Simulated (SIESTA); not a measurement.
# HfTeS: band structure with LDA

Crystal: HfTeS.

```
CELL_PARAMETERS angstrom
3.81538 0.00000 0.00000
-1.90769 3.30422 0.00000
0.00000 0.00000 6.60612
ATOMIC_POSITIONS crystal
Hf 0.33333 0.66667 0.02986
Te 0.00000 0.00000 0.74743
S 0.66667 0.33333 0.22271
```

The cell comes from a database or a generator and needn't be the stable form of this composition.

- Program: SIESTA 5.4.2
- Task: band structure
- Functional: LDA
- Potentials or basis: PseudoDojo 0.4 standard (LDA files)
- Basis: DZP (energy shift 0.003 Ry; two zetas on semicore shells)
- Grid cutoff: 800 Ry
- Energy shift: 0.003 Ry
- k mesh: 8 × 8 × 4
- Occupations: fermi-dirac, width 0.05 eV
- Spin: no spin polarisation

```yaml
Pressure: -4.0 GPa
Largest_force: 0.175 eV/Å
Band_gap_on_the_k_mesh: none (metal or under the smearing width)
```

Forces on the atoms (eV/Å):
```
Hf   0.000  0.000  0.175
Te   0.000  0.000 -0.009
S    0.000  0.000 -0.165
```

Stress tensor (GPa, compression positive):
```
-4.78  0.00  0.00
 0.00 -4.78  0.00
 0.00  0.00 -2.38
```

Levels at the corners of the path, in eV from the Fermi level:
| point | band 13 | band 14 | band 15 | band 16 | band 17 | band 18 | band 19 | band 20 | band 21 | band 22 |
| --- | --- | --- | --- | --- | --- | --- | --- | --- | --- | --- |
| Γ | -3.84 | -3.84 | -1.12 | 0.17 | 0.17 | 0.63 | 0.63 | 1.39 | 3.53 | 4.21 |
| M | -3.98 | -3.62 | -3.49 | -2.49 | -1.39 | 0.09 | 2.25 | 2.28 | 3.76 | 4.62 |
| K | -4.74 | -4.04 | -3.13 | -2.79 | -2.53 | 1.25 | 1.65 | 2.39 | 3.60 | 4.37 |
| Γ | -3.84 | -3.84 | -1.12 | 0.17 | 0.17 | 0.63 | 0.63 | 1.39 | 3.53 | 4.21 |
| A | -3.83 | -3.83 | -2.68 | 0.07 | 0.07 | 0.62 | 0.62 | 1.62 | 4.49 | 4.49 |
| L | -4.40 | -3.67 | -3.22 | -1.87 | -1.27 | -0.01 | 2.22 | 2.29 | 3.76 | 4.25 |
| H | -4.78 | -4.35 | -3.12 | -2.59 | -2.44 | 1.27 | 1.57 | 1.84 | 3.98 | 5.25 |
| A | -3.83 | -3.83 | -2.68 | 0.07 | 0.07 | 0.62 | 0.62 | 1.62 | 4.49 | 4.49 |
| L | -4.40 | -3.67 | -3.22 | -1.87 | -1.27 | -0.01 | 2.22 | 2.29 | 3.76 | 4.25 |
| M | -3.98 | -3.62 | -3.49 | -2.49 | -1.39 | 0.09 | 2.25 | 2.28 | 3.76 | 4.62 |
| K | -4.74 | -4.04 | -3.13 | -2.79 | -2.53 | 1.25 | 1.65 | 2.39 | 3.60 | 4.37 |
| H | -4.78 | -4.35 | -3.12 | -2.59 | -2.44 | 1.27 | 1.57 | 1.84 | 3.98 | 5.25 |

Wall time 42 s on 1 thread of AMD EPYC 9R45 96-Core Processor (Zen 5), on a shared host, peak memory 0.45 GiB.

Caveat: short orbitals over semicore shells can move pressures by several GPa; spin-orbit coupling is left out, which moves the levels of the heavy elements; the basis of atomic orbitals isn't converged, which shifts pressures, moduli and gaps.
